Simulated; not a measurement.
# CuSe2: further runs on the relaxed cell, part 2 of 4

This session takes CuSe2 and sets out to fit an equation of state.

DFT r2SCAN, scalar-relativistic, plane waves, PAW.

**3. Point at V/V0 = 1.03**

input.yaml

```yaml
crystal:
  lattice:
    - [5.0867830762, 0.0, 0.0]
    - [0.0, 6.2399805693, 0.0]
    - [0.0, 0.0, 3.8080924027]
  atoms:
    - { symbol: Cu, position: [0.0, 0.0, 0.0] }
    - { symbol: Cu, position: [0.5, 0.5, 0.5] }
    - { symbol: Se, position: [0.8148201308, 0.6142348591, 0.0] }
    - { symbol: Se, position: [0.1851798692, 0.3857651409, 0.0] }
    - { symbol: Se, position: [0.3148201308, 0.8857651409, 0.5] }
    - { symbol: Se, position: [0.6851798692, 0.1142348591, 0.5] }
basis:
  ecutwfc: 500
kpoints:
  mp_grid: { grid: [8, 6, 10] }
hamiltonian:
  xc: r2scan
scf:
  occupations: { method: gaussian, width: 0.1 }
output:
  forces: true
  stress: true
  eigenvalues: true
relax:
  adjacent_minimum: "off"
  f_tol: 0.01
  max_steps: 30
  cell: { stress_tol: 0.1, fix: [volume] }
```

Run with:

```
> dft run input.yaml --threads 8 --pin off --max-ram 22528MiB --backend cpu --events-out ev --progress --plain --runs-dir out
```

The log of the run:

```text
Warning: RAYON_NUM_THREADS=8 ignored (pool sized by the plan → 8); use --threads N
Engine: dft, x86_64-unknown-linux-gnu
Pseudopotentials: kind: paw
Pseudopotential: Cu, paw, valence charge 19, recommended cutoff 500 eV (meta_gga), Cu.paw
Pseudopotential: Se, paw, valence charge 16, recommended cutoff 500 eV (meta_gga), Se.paw
Functional definition: r2SCAN
  parameter k0 = 0.174
  parameter k1 = 0.065
  parameter a1 = 4.9479
  exchange = r2scan_x(k0 = k0, k1 = k1, a1 = a1)
  correlation = r2scan_c
Crystal: 6 atoms, lattice volume = 120.874 Å³
Basis set: ecut = 500 eV, 3049 PW (Γ), exchange–correlation on 160×192×120 points (64 copies of the dense FFT grid, shifted against one another)
Bands: 62, of which v1, the nominal top of the filled ones, is band 51 counted from 1 (50 counted from 0)
Symmetry: 8 space group operations
Space group: Pnnm (ITA 58), of the structure as read, at distance tolerance 4.9e-5 Å
k-points: 120 of 480
Non-local potential: Cu, projectors of the file, l = 0: 3, l = 1: 2, l = 2: 3, l = 3: 1
Non-local potential: Se, projectors of the file, l = 0: 2, l = 1: 2, l = 2: 3, l = 3: 1
PAW form: soft (Blöchl's): semilocal exchange-correlation on the pseudo side does not see the compensation charge
PAW frozen core: Cu, regenerated for the run's functional (the file was generated under x = pbe(κ = 0.804, μ = 0.2195149727645171), c = pbe(β = 0.06672455060314922))
PAW frozen core: Se, regenerated for the run's functional (the file was generated under x = pbe(κ = 0.804, μ = 0.2195149727645171), c = pbe(β = 0.06672455060314922))
PAW one-centre angular grid: Cu, 590 points (default); XC on 160 Gauss nodes
PAW one-centre angular grid: Se, 590 points (default); XC on 160 Gauss nodes
Initial density: superposition of atomic densities (neutral atoms: chi_scale 0, normalization atom), corrected by the library's trained network
Initial wavefunctions: pseudopotential atomic-orbital guess
Functional: x = r2scan, c = r2scan; τ floored in thin density (d = 2e-4 eV/Å³)
SCF iter   1: F=—  HF=-35175.798127 eV  |F-HF|=—  |Δ(HF+E_count)|=         —  Δρ=2.16e-2  dr2=3.32e-1  dr2_τ=8.98e-3  ethr=1.77e-3  ⟨swp⟩=5.1  Hψ=25117  notcnv=0  defer=64
preconditioner: auto → LDOS  [metal: Δε(μ)=0.023 eV  Ē_g=10.492 eV  σ=0.100 eV  W_gap=0.13  n_scr=38 (ndim 8)  ℏωp=22.9 eV  f_vac=0.042  D(μ)=2.64/eV (n_scr^D=14)  β→1.0]
SCF iter   2: F=—  HF=-35175.801922 eV  |F-HF|=—  |Δ(HF+E_count)|=   3.79e-3  Δρ=8.04e-3  dr2=4.27e-2  dr2_τ=1.07e-3  ethr=3.26e-4  ⟨swp⟩=2.0  Hψ=15414  notcnv=0  defer=665
SCF iter   3: F=—  HF=-35175.793469 eV  |F-HF|=—  |Δ(HF+E_count)|=   8.45e-3  Δρ=1.09e-2  dr2=9.57e-2  dr2_τ=4.84e-4  ethr=4.18e-5  ⟨swp⟩=2.0  Hψ=13548  notcnv=0  defer=665
SCF iter   4: F=—  HF=-35175.780313 eV  |F-HF|=—  |Δ(HF+E_count)|=   1.32e-2  Δρ=5.68e-3  dr2=2.45e-2  dr2_τ=2.63e-4  ethr=4.18e-5  ⟨swp⟩=2.0  Hψ=8816  notcnv=0  defer=663
SCF iter   5: F=—  HF=-35175.775406 eV  |F-HF|=—  |Δ(HF+E_count)|=   4.91e-3  Δρ=1.41e-3  dr2=1.52e-3  dr2_τ=1.55e-5  ethr=2.40e-5  ⟨swp⟩=2.0  Hψ=9068  notcnv=0  defer=661
SCF iter   6: F=—  HF=-35175.775151 eV  |F-HF|=—  |Δ(HF+E_count)|=   2.55e-4  Δρ=1.67e-4  dr2=1.56e-5  dr2_τ=7.34e-7  ethr=1.49e-6  ⟨swp⟩=2.0  Hψ=8503  notcnv=0  defer=661
SCF iter   7: F=—  HF=-35175.775153 eV  |F-HF|=—  |Δ(HF+E_count)|=   1.74e-6  Δρ=2.57e-5  dr2=6.36e-7  dr2_τ=1.06e-8  ethr=1.53e-8  ⟨swp⟩=2.0  Hψ=12900  notcnv=0  defer=661
SCF iter   8: F=-35175.775153 eV  HF=-35175.775153 eV  |F-HF|=5.17e-9  |Δ(HF+E_count)|=   5.43e-8  Δρ=4.05e-6  dr2=1.43e-8  dr2_τ=7.21e-10  ethr=9.80e-11  ⟨swp⟩=8.6  Hψ=34666  notcnv=0
SCF 1 converged in 8 iterations: F = -35175.775153 eV  dr2 = 1.43e-8
relax step   1: F+E_penalty+E_count = -35175.77515300 eV  Δ(F+E_penalty+E_count) = +0.000e0 eV  max|allowed force component| = 1.115e-1 eV/Å  Δτ_max = 0.0000 Å  P = -2.273 GPa  Ω = 120.874 Å³  fix = [volume]  reactions: volume -2.273 GPa  (8 SCF iters, dr2 threshold 1.00e-7 eV, accepted)
Basis set: ecut = 500 eV, 3057 PW (Γ), exchange–correlation on 160×192×120 points (64 copies of the dense FFT grid, shifted against one another)
Initial density: handed on by an earlier stage of this run
Initial wavefunctions: those handed on with the density
iter 1 solved again at ethr=3.79e-7 eV; its pass at ethr=3.10e-3 eV (dr2=3.87e-4 eV) is discarded
SCF iter   1: F=—  HF=-35175.777089 eV  |F-HF|=—  |Δ(HF+E_count)|=         —  Δρ=6.53e-4  dr2=3.92e-4  dr2_τ=1.12e-3  ethr=3.79e-7  ⟨swp⟩=2.0  Hψ=29702  notcnv=0
preconditioner: auto → LDOS  [metal: Δε(μ)=0.011 eV  Ē_g=10.386 eV  σ=0.100 eV  W_gap=0.06  n_scr=38 (ndim 8)  ℏωp=22.9 eV  f_vac=0.045  D(μ)=2.78/eV (n_scr^D=16)  β→1.0]
SCF iter   2: F=—  HF=-35175.778186 eV  |F-HF|=—  |Δ(HF+E_count)|=   1.10e-3  Δρ=2.80e-4  dr2=1.07e-4  dr2_τ=1.71e-6  ethr=3.79e-7  ⟨swp⟩=2.0  Hψ=13594  notcnv=0
SCF iter   3: F=—  HF=-35175.778155 eV  |F-HF|=—  |Δ(HF+E_count)|=   3.05e-5  Δρ=2.00e-4  dr2=3.43e-5  dr2_τ=2.56e-7  ethr=1.05e-7  ⟨swp⟩=2.0  Hψ=13335  notcnv=0
SCF iter   4: F=—  HF=-35175.778151 eV  |F-HF|=—  |Δ(HF+E_count)|=   3.62e-6  Δρ=3.28e-5  dr2=1.55e-6  dr2_τ=7.03e-8  ethr=3.36e-8  ⟨swp⟩=2.0  Hψ=9247  notcnv=0
SCF iter   5: F=—  HF=-35175.778151 eV  |F-HF|=—  |Δ(HF+E_count)|=   1.51e-7  Δρ=4.16e-5  dr2=1.43e-6  dr2_τ=1.11e-8  ethr=5.88e-10  ⟨swp⟩=5.2  Hψ=30740  notcnv=0
SCF iter   6: F=-35175.778150 eV  HF=-35175.778151 eV  |F-HF|=6.08e-7  |Δ(HF+E_count)|=   1.52e-7  Δρ=2.51e-5  dr2=5.07e-7  dr2_τ=4.50e-9  ethr=5.88e-10  ⟨swp⟩=2.2  Hψ=21715  notcnv=0
SCF 2 converged in 6 iterations: F = -35175.778150 eV  dr2 = 5.07e-7
relax step   2: F+E_penalty+E_count = -35175.77815050 eV  Δ(F+E_penalty+E_count) = -2.998e-3 eV  max|allowed force component| = 2.825e-2 eV/Å  Δτ_max = 0.0064 Å  P = -2.029 GPa  Ω = 120.874 Å³  energy of the carried Pulay correction = +7.982e-18 eV  fix = [volume]  reactions: volume -2.029 GPa  (6 SCF iters, dr2 threshold 6.00e-7 eV, accepted)
iter 1 solved again at ethr=5.24e-8 eV; its pass at ethr=3.10e-3 eV (dr2=5.34e-5 eV) is discarded
SCF iter   1: F=—  HF=-35175.778198 eV  |F-HF|=—  |Δ(HF+E_count)|=         —  Δρ=2.56e-4  dr2=5.30e-5  dr2_τ=7.08e-5  ethr=5.24e-8  ⟨swp⟩=2.0  Hψ=28681  notcnv=0
preconditioner: auto → LDOS  [metal: Δε(μ)=0.015 eV  Ē_g=10.385 eV  σ=0.100 eV  W_gap=0.08  n_scr=38 (ndim 8)  ℏωp=22.9 eV  f_vac=0.045  D(μ)=2.77/eV (n_scr^D=16)  β→1.0]
SCF iter   2: F=—  HF=-35175.778299 eV  |F-HF|=—  |Δ(HF+E_count)|=   1.01e-4  Δρ=7.89e-5  dr2=5.22e-6  dr2_τ=1.35e-7  ethr=5.19e-8  ⟨swp⟩=2.0  Hψ=13096  notcnv=0
SCF iter   3: F=—  HF=-35175.778290 eV  |F-HF|=—  |Δ(HF+E_count)|=   9.08e-6  Δρ=1.08e-4  dr2=9.71e-6  dr2_τ=5.42e-8  ethr=5.11e-9  ⟨swp⟩=2.0  Hψ=13592  notcnv=0
SCF iter   4: F=—  HF=-35175.778288 eV  |F-HF|=—  |Δ(HF+E_count)|=   1.70e-6  Δρ=1.38e-5  dr2=3.60e-7  dr2_τ=8.05e-9  ethr=5.11e-9  ⟨swp⟩=2.0  Hψ=12323  notcnv=0
SCF iter   5: F=—  HF=-35175.778288 eV  |F-HF|=—  |Δ(HF+E_count)|=   3.31e-8  Δρ=1.45e-5  dr2=1.73e-7  dr2_τ=1.67e-9  ethr=3.53e-10  ⟨swp⟩=2.0  Hψ=10064  notcnv=0
SCF iter   6: F=-35175.778288 eV  HF=-35175.778288 eV  |F-HF|=1.86e-9  |Δ(HF+E_count)|=   3.64e-8  Δρ=2.04e-6  dr2=3.85e-9  dr2_τ=8.08e-11  ethr=4.89e-11  ⟨swp⟩=3.0  Hψ=26430  notcnv=0
SCF 3 converged in 6 iterations: F = -35175.778288 eV  dr2 = 3.85e-9
relax step   3: F+E_penalty+E_count = -35175.77828827 eV  Δ(F+E_penalty+E_count) = -1.378e-4 eV  max|allowed force component| = 2.970e-3 eV/Å  Δτ_max = 0.0023 Å  P = -1.984 GPa  Ω = 120.874 Å³  energy of the carried Pulay correction = -1.197e-17 eV  fix = [volume]  reactions: volume -1.984 GPa  (6 SCF iters, dr2 threshold 4.99e-8 eV, accepted)
Initial wavefunctions: pseudopotential atomic-orbital guess (no wavefunctions were taken with the density)
iter 1 solved again at ethr=9.02e-8 eV; its pass at ethr=3.10e-3 eV (dr2=9.20e-5 eV) is discarded
SCF iter   1: F=—  HF=-35175.778271 eV  |F-HF|=—  |Δ(HF+E_count)|=         —  Δρ=4.13e-5  dr2=4.32e-8  dr2_τ=1.85e-8  ethr=9.02e-8  ⟨swp⟩=3.0  Hψ=41964  notcnv=0
preconditioner: auto → LDOS  [metal: Δε(μ)=0.014 eV  Ē_g=10.384 eV  σ=0.100 eV  W_gap=0.08  n_scr=38 (ndim 8)  ℏωp=22.9 eV  f_vac=0.045  D(μ)=2.77/eV (n_scr^D=16)  β→1.0]
SCF iter   2: F=—  HF=-35175.778289 eV  |F-HF|=—  |Δ(HF+E_count)|=   1.78e-5  Δρ=9.99e-7  dr2=1.52e-9  dr2_τ=4.48e-11  ethr=4.23e-11  ⟨swp⟩=2.1  Hψ=13612  notcnv=0
SCF iter   3: F=—  HF=-35175.778289 eV  |F-HF|=—  |Δ(HF+E_count)|=  6.98e-10  Δρ=9.51e-7  dr2=1.16e-9  dr2_τ=1.87e-11  ethr=1.00e-12  ⟨swp⟩=6.9  Hψ=34442  notcnv=0
SCF iter   4: F=-35175.778289 eV  HF=-35175.778289 eV  |F-HF|=2.11e-10  |Δ(HF+E_count)|=  4.73e-10  Δρ=3.63e-7  dr2=1.91e-10  dr2_τ=3.30e-12  ethr=1.00e-12  ⟨swp⟩=2.3  Hψ=27062  notcnv=0
SCF 4 converged in 4 iterations: F = -35175.778289 eV  dr2 = 1.91e-10
relax step   4: F+E_penalty+E_count = -35175.77828872 eV  Δ(F+E_penalty+E_count) = -4.504e-7 eV  max|allowed force component| = 2.987e-3 eV/Å  Δτ_max = 0.0000 Å  P = -1.984 GPa  Ω = 120.874 Å³  fix = [volume]  reactions: volume -1.984 GPa  stress off target by 1.01e-2 GPa on what of the cell is left free  SCF on the basis re-selected at this cell (its energy is not comparable with the rows above)  (4 SCF iters)
basis re-selected at this cell: Δ(F+E_penalty+E_count) = -4.504e-7 eV, ΔP = +0.000 GPa vs the last step (what re-selecting the basis moved, of the pressure what is left beyond the Pulay correction that the steps carried, after the strain that the cell walked since its last selection, with what the two solves' SCF thresholds leave and, on support functions, any second-order correction that the steps lacked; it is no measure of the basis error at this ecutwfc). This SCF's stress stands 1.01e-2 GPa from its target on what of the cell is left free (relax.cell.stress_tol is 1.00e-1 GPa) and its largest allowed force component is 2.99e-3 eV/Å (relax.f_tol is 1.00e-2 eV/Å): within both
SCF converged after 4 iterations
Free energy (F): -35175.778289 eV
Harris-Foulkes:  -35175.778289 eV  (|F-HF|=2.11e-10)
Internal energy: -35175.764435 eV  (E = F + TS)
E sigma→0 (E₀):  -35175.771362 eV
Entropy (-TS):   -0.013853 eV (-2.309 meV/atom)
Fermi energy:    10.055197 eV
--- Per-component energies (eV) ---
  E_band       = -2500.146914
  E_kinetic    = 1068.069686
  E_local      = -19331.659967  (includes V_loc(G=0)·N_el)
  E_nonlocal   = -1572.718221
  E_hartree    = 9071.921169
  E_xc         = -555.975785
  E_vxc        = -664.709940  (∫ρ·V_xc dr)
  E_paw        = -11070.290735  (= ΣΔE_a)
  E_vpaw       = -180.643614  (= ΣTr[D̂ρ^β])
  E_aug_tail   = -0.000549  (compensation charges beyond the density's cutoff)
  E_vtau       = 37.674551  (kinetic-family band-sum trace: ∫τ·v_τ [+ j·A + Jᵃ·Aᵃ] dr)
  E_ewald      = -12777.448737
  E_core_change = -7.661297  (= ΣΔE_core)
  E_smearing   = -0.013853  (= −TS)
  E_closure    = 0.000000  (closes the sum)
  Σ components = -35175.778289   (vs F -35175.778289, Δ=0.00e0)
--- Forces (eV/Å), atoms counted from 1 ---
  atom   1  Cu     0.00000000     0.00000000     0.00000000
  atom   2  Cu    -0.00000000    -0.00000000     0.00000000
  atom   3  Se    -0.00298730     0.00064687    -0.00000000
  atom   4  Se     0.00298730    -0.00064687     0.00000000
  atom   5  Se    -0.00298730    -0.00064687     0.00000000
  atom   6  Se     0.00298730     0.00064687    -0.00000000
  max |Σ_I F_I| component: 3.47e-18 eV/Å
--- Stress (GPa, compression-positive) ---
       -1.988754      -0.000000       0.000000
       -0.000000      -1.974078       0.000000
        0.000000       0.000000      -1.989769
  P = ⅓ Tr σ = -1.9842 GPa (-19.842 kbar)
--- Band table (eV; the first three rows and the last of 120) ---
  k-point 0: bands = ["-106.1797", "-106.1797", "-62.0471", "-62.0471", "-62.0335", "-62.0334", "-61.9738", "-61.9738", "-39.2379", "-39.2374", "-39.1544", "-39.1537", "-39.1421", "-39.1414", "-39.1374", "-39.1366", "-39.1242", "-39.1240", "-39.1074", "-39.1071", "-38.9802", "-38.9796", "-38.9796", "-38.9791", "-38.9775", "-38.9768", "-38.9759", "-38.9756", "-6.0929", "-4.9217", "-2.4611", "-2.1489", "3.6684", "4.6084", "4.9921", "5.4329", "6.2082", "6.4740", "6.5904", "6.6247", "6.8227", "7.3460", "7.3755", "7.4437", "7.4492", "7.4865", "7.5733", "8.1997", "8.4478", "10.8130", "10.8485", "11.0870", "12.0069", "12.9572", "14.0997", "14.1460", "15.4280", "16.6788", "16.8274", "17.9308", "18.2167", "19.1702"]
  k-point 1: bands = ["-106.1797", "-106.1797", "-62.0471", "-62.0471", "-62.0334", "-62.0334", "-61.9738", "-61.9738", "-39.2379", "-39.2374", "-39.1544", "-39.1537", "-39.1421", "-39.1414", "-39.1374", "-39.1366", "-39.1242", "-39.1240", "-39.1074", "-39.1071", "-38.9802", "-38.9797", "-38.9796", "-38.9791", "-38.9775", "-38.9768", "-38.9759", "-38.9756", "-6.0429", "-4.9175", "-2.4311", "-2.1322", "3.7465", "4.6034", "4.9615", "5.3910", "6.1544", "6.2194", "6.5735", "6.7520", "6.7749", "7.2450", "7.3904", "7.4019", "7.4341", "7.4809", "7.6589", "8.0943", "8.5172", "10.5456", "10.6919", "10.7599", "12.0228", "12.9177", "14.2028", "14.5278", "15.5872", "16.6944", "17.2026", "17.9147", "18.3214", "18.4890"]
  k-point 2: bands = ["-106.1797", "-106.1797", "-62.0472", "-62.0471", "-62.0334", "-62.0334", "-61.9738", "-61.9738", "-39.2378", "-39.2374", "-39.1543", "-39.1538", "-39.1420", "-39.1414", "-39.1374", "-39.1367", "-39.1242", "-39.1240", "-39.1073", "-39.1071", "-38.9802", "-38.9797", "-38.9794", "-38.9790", "-38.9775", "-38.9769", "-38.9757", "-38.9755", "-5.9002", "-4.9161", "-2.3485", "-2.0895", "3.9688", "4.5534", "4.7374", "5.3165", "5.8141", "6.2456", "6.5270", "6.6175", "6.7135", "7.0818", "7.4062", "7.4132", "7.4648", "7.4877", "7.7278", "7.9440", "8.6648", "9.8542", "10.0592", "10.4705", "11.9255", "12.7712", "13.9989", "15.4738", "15.9868", "16.8698", "17.1785", "18.2996", "18.3987", "19.0610"]
  k-point 119: bands = ["-106.1797", "-106.1797", "-62.0473", "-62.0473", "-62.0334", "-62.0334", "-61.9738", "-61.9738", "-39.2376", "-39.2376", "-39.1545", "-39.1545", "-39.1417", "-39.1417", "-39.1371", "-39.1371", "-39.1235", "-39.1235", "-39.1074", "-39.1074", "-38.9802", "-38.9802", "-38.9785", "-38.9785", "-38.9771", "-38.9771", "-38.9757", "-38.9757", "-4.9891", "-4.9891", "-2.4722", "-2.4722", "4.1152", "4.1152", "4.1427", "4.1427", "6.2611", "6.2611", "6.4650", "6.4650", "7.1189", "7.1189", "7.3967", "7.3967", "7.5619", "7.5619", "7.6505", "7.6505", "9.4854", "9.4854", "9.9797", "9.9797", "11.4672", "11.4672", "15.0067", "15.0067", "15.9118", "15.9118", "17.4637", "17.4637", "18.2787", "18.2787"]
--- Relaxed structure (3 steps of the walk, 3 accepted, 1 SCFs on fresh bases) ---
  F+E_penalty+E_count = -35175.77828872 eV   max|allowed force component| = 2.987e-3 eV/Å   (the final SCF, on the basis selected at the relaxed cell)
  cell:  # Å, volume = 120.8743 Å³
    - [5.074538774479198, 1.5851208529850873e-33, 6.142343305317213e-33]
    - [1.944475157373566e-33, 6.233224903977528, 1.0330024273547069e-33]
    - [4.598311059339937e-33, 6.304136129740236e-34, 3.821418137115207]
  atoms:
    - { symbol: Cu, position: [-1.7761752307305842e-21, 5.805496072179618e-72, 3.5757868034585387e-35] }
    - { symbol: Cu, position: [0.49999999999999994, 0.5, 0.5] }
    - { symbol: Se, position: [0.815300488872392, 0.6130508037004391, -2.5070019080601555e-34] }
    - { symbol: Se, position: [0.18469951112760788, 0.386949196299561, 3.5619577937214066e-34] }
    - { symbol: Se, position: [0.315300488872392, 0.8869491962995609, 0.5] }
    - { symbol: Se, position: [0.6846995111276077, 0.11305080370043905, 0.5] }
```

It took 28 s on 8 threads of an x86-64 CPU, shared host; peak memory 1.5 GiB.

Relaxation path:

```csv
step,E - E(step 1) (eV/cell),largest force component (eV/Å),pressure (GPa),volume (Å³)
1,0.0000,0.1115,-2.27,120.87
2,-0.0030,0.0283,-2.03,120.87
3,-0.0031,0.0030,-1.98,120.87
4,-0.0031,0.0030,-1.98,120.87
```

Step 1 is the start. Step 4 repeats the geometry before it on a plane-wave basis chosen anew for that cell, so its energy need not be comparable with the rows above.

|  | before | after | change |
| --- | --- | --- | --- |
| a (Å) | 5.087 | 5.075 | -0.2 % |
| b (Å) | 6.240 | 6.233 | -0.1 % |
| c (Å) | 3.808 | 3.821 | +0.3 % |
| volume (Å³/atom) | 20.15 | 20.15 | 0.0 % |
| shortest distance (Å) | 2.363 | 2.345 | -0.7 % |
| space group (0.01 Å) | Pnnm | Pnnm | same |

Forces and stress were held to the start's 8 operations: a distortion of lower symmetry was not tested.

[end of part 2 of 4]
